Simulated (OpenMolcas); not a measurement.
# Ru⁴⁺ among point charges: CASSCF and CASPT2 levels and susceptibility

Aim: the splitting of the states of Ru⁴⁺ in the field of 4 point charges, its lowest levels with spin-orbit coupling and its magnetic susceptibility.

Method: state-averaged CASSCF and CASPT2, spin-orbit coupling by RASSI with atomic mean-field integrals. Code: OpenMolcas 26.06.

### 1 What is computed

* Species: Ru⁴⁺ (ruthenium, Z = 44, 40 electrons)
* Basis: ANO-RCC-VDZP [6s5p3d1f], 43 functions
* Scalar Hamiltonian: DKH2, point nucleus
* Inactive shells: 1s 2s 2p 3s 3p 3d 4s 4p
* Active space: 4 electrons in 5 orbitals (4d)
* Some configurations of this space: 4d4
* Orbitals: optimised for each spin and parity, averaged over all roots

Outer shells as boxes (Hund's rule):

4d4
```
4d [↑ ][↑ ][↑ ][↑ ][  ]
```

The ion sits among 4 point charges of -1 e arranged as a tetrahedron (Td), 1.88 Å from the ion.

Each step is its own input file, run in one work folder so that later steps find the files of earlier ones. Labels, J, g values, rates, χT and fits are worked out afterwards by a script from the matrices that RASSI stores.

### 2 One- and two-electron integrals

a.inp reads:

```
&GATEWAY
Coord
1

Ru 0.0 0.0 0.0
Basis=ANO-RCC-VDZP
Group=NoSym
NoMove
AngMom=0.0 0.0 0.0
AMFI
XField
4 Angstrom 0
1.085419 1.085419 1.085419 -1.000000
1.085419 -1.085419 -1.085419 -1.000000
-1.085419 1.085419 -1.085419 -1.000000
-1.085419 -1.085419 1.085419 -1.000000
&SEWARD
```

Run with:

```bash
OMP_NUM_THREADS=1 MOLCAS_MEM=1689 MOLCAS_PROJECT=a pymolcas a.inp > a.log
```

What it wrote:

```text
Basis set label: RU.ANO-RCC...6S5P3D1F.

      Electronic valence basis set:
      ------------------
      Associated Effective Charge  44.000000 au
      Associated Actual Charge     44.000000 au
      Nuclear Model: Point charge

      Shell  nPrim  nBasis  Cartesian Spherical Contaminant
         s      21       6        X
         p      18       5        X
         d      13       3                 X
         f       6       1                 X
                  Relativistic Douglas-Kroll-Hess integrals:
                    - DKH order of Hamiltonian: 2
                    - DKH order of Properties : 0
                  Atomic mean-field integrals
```

### 3 Reference wave functions, quintets, 5 roots

a.inp reads:

```
&RASSCF
FileOrb=start.orb
Symmetry=1
Spin=5
nActEl=4 0 0
Inactive=18
Ras2=5
CIRoot=5 5 1
SDav=5
CIMx=300
Iter=120 100
PrWF=0.3
OrbListing=Nothing
MaxOrb=0
>>> COPY $Project.JobIph JOB001
```

start.orb holds the contracted functions of the basis, ordered by shell, or the orbitals of the step before.

What it wrote (excerpt; [...] marks lines left out):

```text
[...]
      Number of active orbitals                  5
[...]
      Spin quantum number                      2.0
[...]
      Active orbitals                            5
[...]
      Number of CSFs                             5
      Number of root(s) required                 5
[...]
      Convergence after  7 iterations
[...]
      Natural orbitals and occupation numbers for root  1
      sym 1:   1.000000   1.000000  -0.000000   1.000000   1.000000
      Natural orbitals and occupation numbers for root  2
      sym 1:  -0.000000   1.000000   1.000000   1.000000   1.000000
      Natural orbitals and occupation numbers for root  3
      sym 1:   1.000000   0.000000   1.000000   1.000000   1.000000
::    RASSCF root number  1 Total energy:  -4528.43436418
::    RASSCF root number  2 Total energy:  -4528.43436418
::    RASSCF root number  3 Total energy:  -4528.43436418
::    RASSCF root number  4 Total energy:  -4528.42466896
::    RASSCF root number  5 Total energy:  -4528.42466896
```

### 4 CASSCF: triplets, 45 roots

a.inp reads:

```
&RASSCF
FileOrb=start.orb
Symmetry=1
Spin=3
nActEl=4 0 0
Inactive=18
Ras2=5
CIRoot=45 45 1
SDav=45
CIMx=300
Iter=120 100
PrWF=0.3
OrbListing=Nothing
MaxOrb=0
>>> COPY $Project.JobIph JOB002
```

What it wrote (excerpt; [...] marks lines left out):

```text
[...]
      Number of active orbitals                  5
[...]
      Spin quantum number                      1.0
[...]
      Active orbitals                            5
[...]
      Number of CSFs                            45
      Number of root(s) required                45
[...]
      Convergence after  7 iterations
[...]
      Natural orbitals and occupation numbers for root  1
      sym 1:   0.340201   0.252995   0.750053   1.587165   1.069585
      Natural orbitals and occupation numbers for root  2
      sym 1:   0.327336   0.253051   0.763891   1.051921   1.603800
      Natural orbitals and occupation numbers for root  3
      sym 1:   1.658761   0.285951   0.994213   0.256117   0.804959
::    RASSCF root number  1 Total energy:  -4528.35072159
::    RASSCF root number  2 Total energy:  -4528.35072159
::    RASSCF root number  3 Total energy:  -4528.35072159
[...]
::    RASSCF root number 27 Total energy:  -4528.31460285
::    RASSCF root number 28 Total energy:  -4528.31389966
::    RASSCF root number 29 Total energy:  -4528.31389966
::    RASSCF root number 30 Total energy:  -4528.31389966
```

### 5 Reference wave functions, singlets, 50 roots

a.inp reads:

```
&RASSCF
FileOrb=start.orb
Symmetry=1
Spin=1
nActEl=4 0 0
Inactive=18
Ras2=5
CIRoot=50 50 1
SDav=50
CIMx=300
Iter=120 100
PrWF=0.3
OrbListing=Nothing
MaxOrb=0
>>> COPY $Project.JobIph JOB003
```

What it wrote (excerpt; [...] marks lines left out):

```text
[...]
      Number of active orbitals                  5
[...]
      Spin quantum number                      0.0
[...]
      Active orbitals                            5
[...]
      Number of CSFs                            50
      Number of root(s) required                50
[...]
      Convergence after  7 iterations
[...]
      Natural orbitals and occupation numbers for root  1
      sym 1:   0.128660   0.128660   0.128660   1.807010   1.807010
      Natural orbitals and occupation numbers for root  2
      sym 1:   0.226480   0.090484   0.864540   1.123751   1.694746
      Natural orbitals and occupation numbers for root  3
      sym 1:   0.291415   0.086570   0.803464   1.178991   1.639560
::    RASSCF root number  1 Total energy:  -4528.31510995
::    RASSCF root number  2 Total energy:  -4528.30894661
::    RASSCF root number  3 Total energy:  -4528.30894661
[...]
::    RASSCF root number 27 Total energy:  -4528.25222335
::    RASSCF root number 28 Total energy:  -4528.25222335
::    RASSCF root number 29 Total energy:  -4528.23594712
::    RASSCF root number 30 Total energy:  -4528.23364144
```

### 6 RASSI: spin-orbit coupling between the states

a.inp reads:

```
&RASSI
NrOfJobIphs=3 5 45 50
1 2 3 4 5
1 2 3 4 5 6 7 8 9 10 11 12 13 14 15 16 17 18 19 20 21 22 23 24 25 26 27
28 29 30 31 32 33 34 35 36 37 38 39 40 41 42 43 44 45
1 2 3 4 5 6 7 8 9 10 11 12 13 14 15 16 17 18 19 20 21 22 23 24 25 26 27
28 29 30 31 32 33 34 35 36 37 38 39 40 41 42 43 44 45 46 47 48 49 50
IphNames
JOB001
JOB002
JOB003
EJob
SpinOrbit
DIPRint=1.0
SOCoupling=1000.0
Subsets=2
Property=9
'ANGMOM' 1 'ANGMOM' 2 'ANGMOM' 3 'MLTPL  1' 1 'MLTPL  1' 2 'MLTPL  1' 3
'AMFI' 1 'AMFI' 2 'AMFI' 3
SOProperty=3
'ANGMOM' 1 'ANGMOM' 2 'ANGMOM' 3
```

What it wrote:

```text
SPIN-FREE ENERGIES:
  (Shifted by EMIN (a.u.) =      -4528.4343641829)

 SF State       Relative EMIN(au)   Rel lowest level(eV)    D:o, cm**(-1)      L_eff

     1             0.0000000000        0.0000000000              0.0000         2.0
     2             0.0000000000        0.0000000000              0.0000         2.0
     3             0.0000000000        0.0000000000              0.0000         2.0
     4             0.0096952255        0.2638205255           2127.8560         2.0
     5             0.0096952255        0.2638205255           2127.8560         2.0
     6             0.0836425971        2.2760310154          18357.4282         4.6
     7             0.0836425971        2.2760310154          18357.4282         4.6
     8             0.0836425971        2.2760310154          18357.4282         4.6
     9             0.0875556199        2.3825097908          19216.2374         4.9
    10             0.0875556199        2.3825097908          19216.2374         4.9
    11             0.0875556199        2.3825097908          19216.2374         4.9
    12             0.0920014321        2.5034865050          20191.9804         4.5
    13             0.0920014321        2.5034865050          20191.9804         4.5
    14             0.0920014321        2.5034865050          20191.9804         4.5
    15             0.0951932673        2.5903407654          20892.5073         5.0
    16             0.0951932673        2.5903407654          20892.5073         5.0
    17             0.1016684973        2.7665407482          22313.6560         2.6
    18             0.1016684973        2.7665407482          22313.6560         2.6
    19             0.1016684973        2.7665407482          22313.6560         2.6
    20             0.1035453026        2.8176112224          22725.5671         3.6
    21             0.1035453026        2.8176112224          22725.5671         3.6
    22             0.1035453026        2.8176112224          22725.5671         3.6
    23             0.1078181525        2.9338813922          23663.3493         3.6
    24             0.1078181525        2.9338813922          23663.3493         3.6
    25             0.1078181525        2.9338813922          23663.3493         3.6
    26             0.1092132961        2.9718451835          23969.5479         3.0
    27             0.1107686939        3.0141697135          24310.9183         3.6
    28             0.1107686939        3.0141697135          24310.9183         3.6
    29             0.1107686939        3.0141697135          24310.9183         3.6
    30             0.1144313586        3.1138358972          25114.7802         4.0
    31             0.1144313586        3.1138358972          25114.7802         4.0
    51             0.1192542376        3.2450731203          26173.2798         5.3
    32             0.1197613314        3.2588718448          26284.5741         4.0
    34             0.1204645187        3.2780065475          26438.9058         3.6
    35             0.1204645187        3.2780065475          26438.9058         3.6
    33             0.1204645187        3.2780065475          26438.9058         3.6
    52             0.1254175749        3.4127860718          27525.9760         5.6
    53             0.1254175749        3.4127860718          27525.9760         5.6
    54             0.1254175749        3.4127860718          27525.9760         5.6
    55             0.1312354845        3.5710994586          28802.8596         5.9
Eigenvalues of complex Hamiltonian:
   -----------------------------------
  (Shifted by EMIN (a.u.) =      -4528.4343641829)

 SO State       Relative EMIN(au)   Rel lowest level(eV)    D:o, cm**(-1)     J-value

     1            -0.0089740925        0.0000000000              0.0000         0.5
     2            -0.0070046298        0.0535918094            432.2471         1.1
     3            -0.0070046298        0.0535918094            432.2471         1.0
     4            -0.0070046298        0.0535918094            432.2471         1.0
     5            -0.0045638983        0.1200074989            967.9258         1.4
     6            -0.0045638983        0.1200074989            967.9258         1.8
     7            -0.0045638983        0.1200074989            967.9258         1.8
     8            -0.0021726498        0.1850766834           1492.7441         2.1
     9            -0.0021726498        0.1850766834           1492.7441         1.6
    10            -0.0001614410        0.2398044647           1934.1534         2.8
    11            -0.0001614410        0.2398044647           1934.1534         2.2
    12            -0.0001614410        0.2398044647           1934.1534         2.2
    13             0.0024117114        0.3098235084           2498.8951         2.6
    14             0.0024117114        0.3098235084           2498.8951         2.8
    15             0.0024117114        0.3098235084           2498.8951         2.6
    16             0.0088291457        0.4844507923           3907.3592         2.4
    17             0.0101196076        0.5195660497           4190.5828         2.7
    18             0.0101196076        0.5195660497           4190.5828         2.7
    19             0.0101196076        0.5195660497           4190.5828         3.0
    20             0.0109236028        0.5414438714           4367.0393         3.2
    21             0.0109236028        0.5414438714           4367.0393         2.7
    22             0.0112931630        0.5515001171           4448.1484         1.6
    23             0.0112931630        0.5515001171           4448.1484         3.6
    24             0.0112931630        0.5515001171           4448.1484         3.5
    25             0.0116569867        0.5614002652           4527.9985         3.1
    26             0.0729765254        2.2299899182          17986.0817         2.5
    27             0.0791855766        2.3989468071          19348.8109         2.2
    28             0.0791855766        2.3989468070          19348.8109         3.5
    29             0.0791855766        2.3989468070          19348.8109         3.5
    30             0.0796467304        2.4114954423          19450.0224         3.2
    31             0.0796467304        2.4114954423          19450.0224         3.1
    32             0.0829545196        2.5015049717          20175.9983         4.0
    33             0.0829545196        2.5015049718          20175.9983         3.5
    34             0.0829545196        2.5015049718          20175.9983         3.5
    35             0.0836503820        2.5204403506          20328.7224         3.5
    36             0.0836503820        2.5204403505          20328.7224         4.0
    37             0.0836503820        2.5204403506          20328.7224         3.5
    38             0.0857480339        2.5775203670          20789.1038         3.8
    39             0.0857480339        2.5775203669          20789.1038         3.8
    40             0.0857480339        2.5775203670          20789.1038         3.3
    41             0.0877388303        2.6316926975          21226.0331         2.0
Weights of the five most important spin-orbit-free states for each spin-orbit state.

 SO State  Total energy (au)           Spin-free states, spin, and weights
 -------------------------------------------------------------------------------------------------------
    1        -0.008974       1 2.0  0.2654    3 2.0  0.2654    2 2.0  0.2654    5 2.0  0.0896    4 2.0  0.0896
    2        -0.007005       3 2.0  0.4540    1 2.0  0.2024    2 2.0  0.1834    5 2.0  0.1245    4 2.0  0.0201
    3        -0.007005       2 2.0  0.3917    1 2.0  0.2246    3 2.0  0.2235    4 2.0  0.0897    5 2.0  0.0549
    4        -0.007005       1 2.0  0.4128    2 2.0  0.2647    3 2.0  0.1623    4 2.0  0.1071    5 2.0  0.0375
    5        -0.004564       3 2.0  0.3647    2 2.0  0.3266    1 2.0  0.2623    4 2.0  0.0332    5 2.0  0.0052
    6        -0.004564       1 2.0  0.4241    3 2.0  0.2734    2 2.0  0.2560    5 2.0  0.0259    4 2.0  0.0125
    7        -0.004564       2 2.0  0.3710    3 2.0  0.3154    1 2.0  0.2672    5 2.0  0.0264    4 2.0  0.0119
    8        -0.002173       3 2.0  0.3738    2 2.0  0.2918    1 2.0  0.1379    5 2.0  0.0940    4 2.0  0.0940
    9        -0.002173       1 2.0  0.3978    2 2.0  0.2439    3 2.0  0.1618    4 2.0  0.0940    5 2.0  0.0940
   10        -0.000161       3 2.0  0.4068    1 2.0  0.3107    2 2.0  0.2377    5 2.0  0.0345    4 2.0  0.0031
   11        -0.000161       3 2.0  0.3466    2 2.0  0.3135    1 2.0  0.2951    4 2.0  0.0281    5 2.0  0.0094
   12        -0.000161       2 2.0  0.4040    1 2.0  0.3495    3 2.0  0.2017    4 2.0  0.0251    5 2.0  0.0124
```

Time for these steps: 19 s (1 thread of Intel Xeon 6975P-C (Granite Rapids), shared host).

States without spin-orbit coupling:

```
state  degeneracy  E (cm-1)  free-ion L (%)
  5T2           3         0         D (100)
   5E           2      2128         D (100)
  3T1           3     18357          H (81)
  3T2           3     19216          H (92)
  3T1           3     20192          H (74)
   3E           2     20893          H (97)
  3T1           3     22314          P (68)
  3T2           3     22726          F (49)
  3T1           3     23663          F (52)
  3A2           1     23970         F (100)
  3T2           3     24311          G (54)
   3E           2     25115          G (96)
  1A1           1     26173          I (60)
  3A1           1     26285         G (100)
  3T1           3     26439          G (71)
  1T1           3     27526          I (77)
  1T2           3     28803          I (98)
   1E           2     30150          I (52)
  1A2           1     30609          I (99)
  1T2           3     30768          I (91)
  1A1           1     30776          G (53)
  3T2           3     31057          D (98)
  1T1           3     31438          G (76)
   1E           2     32262          G (53)
```

With spin-orbit coupling:

| E (cm-1) | Degeneracy | Label | 2S+1 |
| --- | --- | --- | --- |
| 0.0 | 1 | A1 | 5 |
| 432.2 | 3 | T1 | 5 |
| 967.9 | 3 | T2 | 5 |
| 1493 | 2 | E | 5 |
| 1934 | 3 | T1 | 5 |
| 2499 | 3 | T2 | 5 |
| 3907 | 1 | A2 | 5 |
| 4191 | 3 | T2 | 5 |
| 4367 | 2 | E | 5 |
| 4448 | 3 | T1 | 5 |
| 4528 | 1 | A1 | 5 |
| 17986 | 1 | A1 | 3 |
| 19349 | 3 | T1 | 3 |
| 19450 | 2 | E | 3 |
| 20176 | 3 | T2 | 3 |
| 20329 | 3 | T1 | 3 |
| 20789 | 3 | T2 | 3 |
| 21226 | 1 | A1 | 3 |
| 21246 | 2 | E | 3 |
| 21249 | 1 | A2 | 3 |
| 21352 | 3 | T1 | 3 |
| 21436 | 3 | T2 | 3 |
| 21446 | 2 | E | 3 |
| 22421 | 1 | A1 | 3 |

The table of states holds 24 of 43 computed; the rest, higher up, is left out.

Powder χT (cm³ K/mol): 0.01 at 2 K, 0.01 at 5 K, 0.03 at 10 K, 0.06 at 20 K, 0.15 at 50 K, 0.29 at 100 K, 0.44 at 150 K, 0.58 at 200 K, 0.70 at 250 K, 0.81 at 300 K.

A ligand-field fit to the states below 45000 cm-1 gives 10Dq = -2226 cm-1, B = 947 cm-1 and C = 3866 cm-1 (C/B = 4.08), with a deviation of 32 cm-1.

Orbitals of the lowest block (energies include the constant potential of the surroundings):

| shell | space | energy (hartree) | mean occupation | ⟨r²⟩ (bohr²) |
| --- | --- | --- | --- | --- |
| 1s | inactive | -817.5896 | 2.000 | 0.00147 |
| 2s | inactive | -121.1935 | 2.000 | 0.0249 |
| 2p | inactive | -108.4454 | 6.000 | 0.0197 |
| 3s | inactive | -23.2651 | 2.000 | 0.183 |
| 3p | inactive | -18.9530 | 6.000 | 0.187 |
| 3d | inactive | -11.9936 | 10.000 | 0.175 |
| 4s | inactive | -4.1798 | 2.000 | 1.17 |
| 4p | inactive | -2.8438 | 6.000 | 1.38 |
| 4d | RAS2 |  | 4.000 | 2.19 |

[end of part 1 of 2]
